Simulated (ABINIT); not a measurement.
Runs of ABINIT 10.8.3 (patched build) on HfB. It takes space group Fm-3m (No. 225, cubic). The conventional cell has a = 4.620 Å, b = 4.620 Å, c = 4.620 Å, α = 90.00°, β = 90.00°, γ = 90.00°. Hf (site symmetry m-3m) is surrounded by 6 B at 2.31 Å. Around B (site symmetry m-3m) lie 6 Hf at 2.31 Å. 

```tsv
task	level	potentials or basis	cell	k mesh	cutoff (eV)	cell freedom (optcell)	optimiser (ionmov)	cutoff smearing ecutsm (Ha)	force stop (Ha/bohr)	stop of the response cycle (tolvrs)	gap on the mesh (eV)	pressure (GPa)	relaxed volume (Å³/atom)
relaxation of cell and atoms	PBEsol	PseudoDojo NC SR PBEsol v0.4.1 standard	relaxed	8 × 8 × 8	1034	2	2	0.5	2e-05	-	none	0.0	(a)
relaxation of cell and atoms	PBE+D3(BJ)	SPMS NC PBE v1.0	relaxed	8 × 8 × 8	816	2	2	0.5	2e-05	-	none	0.0	13.82
single point	PBE	PseudoDojo NC SR PBE v0.4.1 standard	as given	8 × 8 × 8	762	-	-	-	-	-	none	30.4	-
phonons	PBE	PseudoDojo NC SR PBE v0.4.1 standard	as given	6 × 6 × 6, with 4 shifts	762	-	-	-	-	1e-09	-	30.3	-
```

Alike in all rows: no spin polarisation; smearing fermi-dirac 0.05 eV.

Estimate the missing entries.

(a) 13.78.

Caveats: the volume moved by +12 % from the deposited cell, more than functionals usually miss (some runs); the pressure on the cell as given is tens of GPa (some runs); pairwise dispersion overbinds metals, which lowers pressure and volume (some runs); the cell is more than 3 GPa from zero pressure, which shifts response properties (some runs).

A k mesh can miss the band edges, and the runs leave out spin-orbit coupling on Hf.

A gap of «none» marks a metal or a gap under the smearing width.

Not every run made on this cell is shown here.

Wall-clock times: PBE single point (2 atoms), 13 s on one thread; PBEsol cell relaxation (2 atoms), 35 s on 4 MPI ranks; PBE phonon run, 2.3 min on one thread; PBE+D3(BJ) cell relaxation (2 atoms), 2.4 min on one thread. They ran on various Arm Neoverse and Intel Xeon processors. Launch command of the longest: `abinit run.abi > log 2>&1`. Each time covers all that its run computed. The hosts were shared with other jobs, which can slow a run.
